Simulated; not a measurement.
# C₄H₂F₄: single points with varied inputs, part 2 of 2

Gaussian basis; the settings change from run to run. Earlier steps stand in the parts before.

**7. wB97X/cc-pVDZ**

Options: multiplicity 3, density fitting with cc-pVTZ-jkfit.

Input file in.yaml:

```yaml
crystal:
  periodic: [false, false, false]
  atoms:
    - {symbol: F, position_ang: [-1.746566, -0.107660, 1.650298]}
    - {symbol: C, position_ang: [-0.855826, 0.026583, 0.703954]}
    - {symbol: C, position_ang: [-0.783164, 0.793127, -0.382509]}
    - {symbol: C, position_ang: [0.550274, 0.209605, -0.730557]}
    - {symbol: F, position_ang: [0.623685, -0.423298, -1.923278]}
    - {symbol: F, position_ang: [1.603128, 1.043690, -0.667115]}
    - {symbol: C, position_ang: [0.417801, -0.732403, 0.503974]}
    - {symbol: F, position_ang: [1.370015, -0.581269, 1.465279]}
    - {symbol: H, position_ang: [-1.422830, 1.513037, -0.870703]}
    - {symbol: H, position_ang: [0.326782, -1.792512, 0.253557]}
basis:
  gaussian: {orbitals: cc-pVDZ, fitting: {mean_field: cc-pVTZ-jkfit}}
magnetization: {spin_polarized: true, initial_magnetization: 2}
hamiltonian: {xc: {name: wB97X}}
output: {forces: true}
```

Command:

```bash
dft run in.yaml --threads 4 --pin off --events-out ev --progress --plain --max-ram 11315MiB
```

The program printed, cut to the lines that bear on the results:

```text
Functional definition: wB97X
  name "wB97X"
  cite "Chai & Head-Gordon, J. Chem. Phys. 128, 084106 (2008) doi:10.1063/1.2834918"
  cite "Becke, J. Chem. Phys. 107, 8554 (1997) doi:10.1063/1.475007"
[...]
  # The coefficients of nought are those of the uniform gas.
[...]
      + exact_x_lr(omega)
[...]
      + integral(e_c_pw_opposite_spin*poly(b97_u_opposite, 1, cos1, cos2, cos3, cos4))
692 factors; integrals over basis functions are off by at most 1.6e-1 eV
692 factors; integrals over basis functions are off by at most 3.1e-7 eV
[...]
mean field -15038.64675264 eV, -552.6600745988 hartree, gradient 5.0e-5 eV, S^2 2.007804; 0 other end points of the search recorded, 0 dependent functions left out
[...]
reference -15038.64673554 eV, -552.6600739701 hartree; 32, 30 occupied and 90, 92 virtual orbitals, 692 factors
Total energy: -15038.64673554 eV, -552.6600739701 hartree
Atom 0 at    -1.746566    -0.107660     1.650298 Å, force    -1.033156     0.088411     0.486553 eV/Å
Atom 1 at    -0.855826     0.026583     0.703954 Å, force     1.033440    -6.487624     8.222725 eV/Å
Atom 2 at    -0.783164     0.793127    -0.382509 Å, force     0.108697     6.206157    -8.433048 eV/Å
Atom 3 at     0.550274     0.209605    -0.730557 Å, force     0.202586    -0.125819    -0.272500 eV/Å
Atom 4 at     0.623685    -0.423298    -1.923278 Å, force    -0.088973    -0.232154    -0.185686 eV/Å
Atom 5 at     1.603128     1.043690    -0.667115 Å, force     0.174345     0.303344     0.146701 eV/Å
Atom 6 at     0.417801    -0.732403     0.503974 Å, force    -0.946945     0.395754     0.063592 eV/Å
Atom 7 at     1.370015    -0.581269     1.465279 Å, force     0.565293     0.039310     0.326832 eV/Å
Atom 8 at    -1.422830     1.513037    -0.870703 Å, force    -0.072632     0.187697    -0.155143 eV/Å
Atom 9 at     0.326782    -1.792512     0.253557 Å, force     0.057345    -0.375075    -0.200027 eV/Å
Dipole moment:    -0.399359    -0.018564    -0.112235 e Å
```

Run time: 8 s. Hardware: 4 threads of Arm Neoverse V2, shared host; peak memory 0.56 GiB.

Largest force 10.525 eV/Å, dipole 1.99 D, ⟨S²⟩ 2.008.

**8. wB97M-V/x2c-TZVPPall**

Set apart from the defaults: charge +1, multiplicity 2.

in.yaml: that of step 7 with these lines changed.

```diff
@@ -14,5 +14,6 @@
 basis:
-  gaussian: {orbitals: cc-pVDZ, fitting: {mean_field: cc-pVTZ-jkfit}}
-magnetization: {spin_polarized: true, initial_magnetization: 2}
-hamiltonian: {xc: {name: wB97X}}
+  gaussian: {orbitals: x2c-TZVPPall}
+total_charge: 1
+magnetization: {spin_polarized: true, initial_magnetization: 1}
+hamiltonian: {xc: {name: wB97M-V}}
 output: {forces: true}
```

Same command.

The program printed:

```text
Functional definition: wB97M-V
  name "wB97M-V"
  cite "Mardirossian & Head-Gordon, J. Chem. Phys. 144, 214110 (2016) doi:10.1063/1.4952647"
  cite "Becke, J. Chem. Phys. 107, 8554 (1997) doi:10.1063/1.475007"
  cite "Vydrov & Van Voorhis, J. Chem. Phys. 133, 244103 (2010) doi:10.1063/1.3521275"
  # Of w^i u^j: cxij and so on, Table III.
  parameter omega = 0.3/bohr
  parameter cx = 0.15
  parameter cx01 = 1.007
  parameter cx10 = 0.259
  parameter css00 = 0.443
  parameter css04 = -1.437
  parameter css10 = -4.535
  parameter css20 = -3.390
  parameter css43 = 4.278
  parameter cos00 = 1.000
  parameter cos10 = 1.358
  parameter cos20 = 2.924
  parameter cos21 = -8.812
  parameter cos60 = -1.390
  parameter cos61 = 9.142
  parameter b = 6.0
  parameter c = 0.01
  gx(w, u) = 1 - cx + cx01*u + cx10*w
  gss(w, u) = css00 + css04*u^4 + css10*w + css20*w^2 + css43*w^4*u^3
  gos(w, u) = cos00 + cos10*w + (cos20 + cos21*u)*w^2 + (cos60 + cos61*u)*w^6
  exchange = spin_sum(e_x_unif_sr(omega)*gx(b97_w, b97_u_x)) + cx*exact_x_sr(omega) + exact_x_lr(omega)
  correlation = spin_sum(e_c_pw_mod_same_spin*gss(b97_w, b97_u_same))
      + integral(e_c_pw_mod_opposite_spin*gos(b97_w_opposite, b97_u_opposite)) + vv10(b, c)
1462 factors; their error is unknown
306 factors; integrals over basis functions are off by at most 5.4e-6 eV
mean field evaluation 1: about -15043.2673 eV, gradient 4.3e1 eV
mean field evaluation 2: about -15043.6066 eV, gradient 4.5e1 eV
mean field evaluation 4: about -15048.5949 eV, gradient 1.6e0 eV
mean field evaluation 8: about -15048.6346 eV, gradient 2.9e-1 eV
mean field evaluation 16: about -15048.6431 eV, gradient 4.4e-2 eV
mean field evaluation 32: about -15048.6433 eV, gradient 5.6e-5 eV
mean field -15048.64330886 eV, -553.0274412636 hartree, gradient 5.2e-6 eV, S^2 0.752930; 2 other end points of the search recorded, 0 dependent functions left out
the calculation of the forces begins
reference -15048.64334329 eV, -553.0274425290 hartree; 31, 30 occupied and 245, 246 virtual orbitals, 1462 factors
Total energy: -15048.64334329 eV, -553.0274425290 hartree
Relativity: scalar
Atom 0 at    -1.746566    -0.107660     1.650298 Å, force     1.486968     0.616506    -1.829265 eV/Å
Atom 1 at    -0.855826     0.026583     0.703954 Å, force    -1.927631    -3.223921     5.526394 eV/Å
Atom 2 at    -0.783164     0.793127    -0.382509 Å, force    -0.713967     2.861202    -3.466507 eV/Å
Atom 3 at     0.550274     0.209605    -0.730557 Å, force     2.657817    -0.666247    -1.639857 eV/Å
Atom 4 at     0.623685    -0.423298    -1.923278 Å, force    -0.620019     0.285185     0.831123 eV/Å
Atom 5 at     1.603128     1.043690    -0.667115 Å, force    -1.096653    -0.048724     0.323849 eV/Å
Atom 6 at     0.417801    -0.732403     0.503974 Å, force     1.306461     0.014699     0.797796 eV/Å
Atom 7 at     1.370015    -0.581269     1.465279 Å, force    -0.738033    -0.016341    -0.409393 eV/Å
Atom 8 at    -1.422830     1.513037    -0.870703 Å, force    -0.055699     0.225677     0.081072 eV/Å
Atom 9 at     0.326782    -1.792512     0.253557 Å, force    -0.299245    -0.048037    -0.215212 eV/Å
Dipole moment:    -1.003264     0.120780    -0.014543 e Å
```

Wall time 86 s (4 threads of Arm Neoverse V2, shared host); peak memory 1.8 GiB.

Largest force 6.682 eV/Å, ⟨S²⟩ 0.753.

**9. B97M-V/ANO-RCC-VTZP**

Set apart from the defaults: unrestricted orbitals, high accuracy.

in.yaml: that of step 8 with these lines changed.

```diff
@@ -14,6 +14,5 @@
 basis:
-  gaussian: {orbitals: x2c-TZVPPall}
-total_charge: 1
-magnetization: {spin_polarized: true, initial_magnetization: 1}
-hamiltonian: {xc: {name: wB97M-V}}
-output: {forces: true}
+  gaussian: {orbitals: ANO-RCC-VTZP}
+magnetization: {spin_polarized: true, initial_magnetization: 0}
+hamiltonian: {xc: {name: B97M-V}}
+accuracy: high
```

Same command.

The program printed, cut to the lines that bear on the results:

```text
Functional definition: B97M-V
  name "B97M-V"
  cite "Mardirossian & Head-Gordon, J. Chem. Phys. 142, 074111 (2015) doi:10.1063/1.4907719"
  cite "Becke, J. Chem. Phys. 107, 8554 (1997) doi:10.1063/1.475007"
  cite "Vydrov & Van Voorhis, J. Chem. Phys. 133, 244103 (2010) doi:10.1063/1.3521275"
  # Of w^i u^j: cxij and so on, Table III.
[...]
  gx(w, u) = cx00 + cx01*u + cx02*u^2 + (cx10 + cx11*u)*w
  gss(w, u) = css00 + css02*u^2 + css10*w + (css32*w^3 + css42*w^4)*u^2
  gos(w, u) = cos00 + cos01*u + cos03*u^3 + cos10*w + cos32*w^3*u^2
[...]
      + integral(e_c_pw_mod_opposite_spin*gos(b97_w_opposite, b97_u_opposite)) + vv10(b, c)
5192 factors; integrals over basis functions are off by at most 2.7e-9 eV
[...]
mean field -15060.47748587 eV, -553.4623392475 hartree, gradient 3.0e-8 eV, S^2 0.000000; 0 other end points of the search recorded, 0 dependent functions left out
reference -15060.47749638 eV, -553.4623396336 hartree; 31, 31 occupied and 237, 237 virtual orbitals, 5192 factors
Total energy: -15060.47749638 eV, -553.4623396336 hartree
Relativity: scalar
```

It took 3.4 min on 4 threads of Arm Neoverse V2, shared host; peak memory 3.5 GiB.

⟨S²⟩ 0.000.

**10. B3LYP/ANO-RCC-VTZP**

Set apart from the defaults: high accuracy.

in.yaml: that of step 9 with these lines changed.

```diff
@@ -15,4 +15,4 @@
   gaussian: {orbitals: ANO-RCC-VTZP}
-magnetization: {spin_polarized: true, initial_magnetization: 0}
-hamiltonian: {xc: {name: B97M-V}}
+hamiltonian: {xc: {name: B3LYP}}
 accuracy: high
+output: {forces: true}
```

The command is unchanged.

The program printed, cut to the lines that bear on the results:

```text
Functional definition: B3LYP
  name "B3LYP"
  cite "Stephens, Devlin, Chabalowski & Frisch, J. Phys. Chem. 98, 11623 (1994) doi:10.1021/j100096a001"
  cite "Becke, Phys. Rev. A 38, 3098 (1988) doi:10.1103/PhysRevA.38.3098"
  cite "Lee, Yang & Parr, Phys. Rev. B 37, 785 (1988) doi:10.1103/PhysRevB.37.785"
  cite "Vosko, Wilk & Nusair, Can. J. Phys. 58, 1200 (1980) doi:10.1139/p80-159"
[...]
5192 factors; integrals over basis functions are off by at most 2.7e-9 eV
[...]
mean field -15064.25084677 eV, -553.6010077030 hartree, gradient 5.1e-8 eV, S^2 0.000000; 0 other end points of the search recorded, 0 dependent functions left out
[...]
reference -15064.25089476 eV, -553.6010094666 hartree; 31, 31 occupied and 237, 237 virtual orbitals, 5192 factors
Total energy: -15064.25089476 eV, -553.6010094666 hartree
Relativity: scalar
Atom 0 at    -1.746566    -0.107660     1.650298 Å, force    -0.283642    -0.046301     0.302663 eV/Å
Atom 1 at    -0.855826     0.026583     0.703954 Å, force     0.055438     0.099863    -0.197525 eV/Å
Atom 2 at    -0.783164     0.793127    -0.382509 Å, force    -0.201912     0.156948    -0.015026 eV/Å
Atom 3 at     0.550274     0.209605    -0.730557 Å, force    -0.160456     0.022552     0.100698 eV/Å
Atom 4 at     0.623685    -0.423298    -1.923278 Å, force     0.037961    -0.207471    -0.407725 eV/Å
Atom 5 at     1.603128     1.043690    -0.667115 Å, force     0.351248     0.272861    -0.005015 eV/Å
Atom 6 at     0.417801    -0.732403     0.503974 Å, force    -0.197004    -0.330859    -0.172150 eV/Å
Atom 7 at     1.370015    -0.581269     1.465279 Å, force     0.302236     0.021342     0.310897 eV/Å
Atom 8 at    -1.422830     1.513037    -0.870703 Å, force     0.065344    -0.064870     0.042252 eV/Å
Atom 9 at     0.326782    -1.792512     0.253557 Å, force     0.030786     0.075933     0.040931 eV/Å
Dipole moment:    -0.449262    -0.044550    -0.076848 e Å
```

Run time: 4.3 min. Hardware: 4 threads of Arm Neoverse V2, shared host; peak memory 3 GiB.

Largest force 0.459 eV/Å, dipole 2.20 D.

**11. All runs side by side**

```csv
level,charge,multiplicity,geometry,functions,energy (eV),time
wB97/cc-pVTZ-DK,1,2,relaxed,268,-15049.748,12 s
wB97M-V/cc-pVDZ,0,1,"relaxed, point charge",122,-15043.058,41 s
PBE0-DH/def2-mTZVP,0,1,relaxed,158,-15035.339,10 s
r2SCANh/cc-pVTZ-DK,0,1,relaxed,268,-15055.417,9.5 s
B2PLYP/def2-SVPD,0,1,relaxed,188,-15023.590,6 s
wB97X/cc-pVDZ,0,3,relaxed,122,-15038.647,8 s
wB97M-V/x2c-TZVPPall,1,2,relaxed,276,-15048.643,86 s
B97M-V/ANO-RCC-VTZP,0,1,relaxed,268,-15060.477,3.4 min
B3LYP/ANO-RCC-VTZP,0,1,relaxed,268,-15064.251,4.3 min
```

**12. Summary of results**

The summary covers parts 1 to 2.

| quantity | value |
| --- | --- |
| runs | 9 |
| quickest | B2PLYP/def2-SVPD, 6 s |
| slowest | B3LYP/ANO-RCC-VTZP, 4.3 min |
| spread of total energies, same state and geometry | 40.7 eV |
| dipole, same state and geometry | 2.04 to 2.21 D |

**Reading.** Run time spans a factor of 43, from B2PLYP/def2-SVPD to B3LYP/ANO-RCC-VTZP. The jobs differ in tasks and options as well as level. Total energies at one charge and spin differ by 41 eV between levels, so only differences within one level mean anything. At the PBE0-D4/def2-TZVP geometry and in the same state, the sound runs without point charges leave forces up to 0.62 eV/Å (B2PLYP/def2-SVPD). At that geometry and state the dipole changes by 8 % between the lowest and highest value.
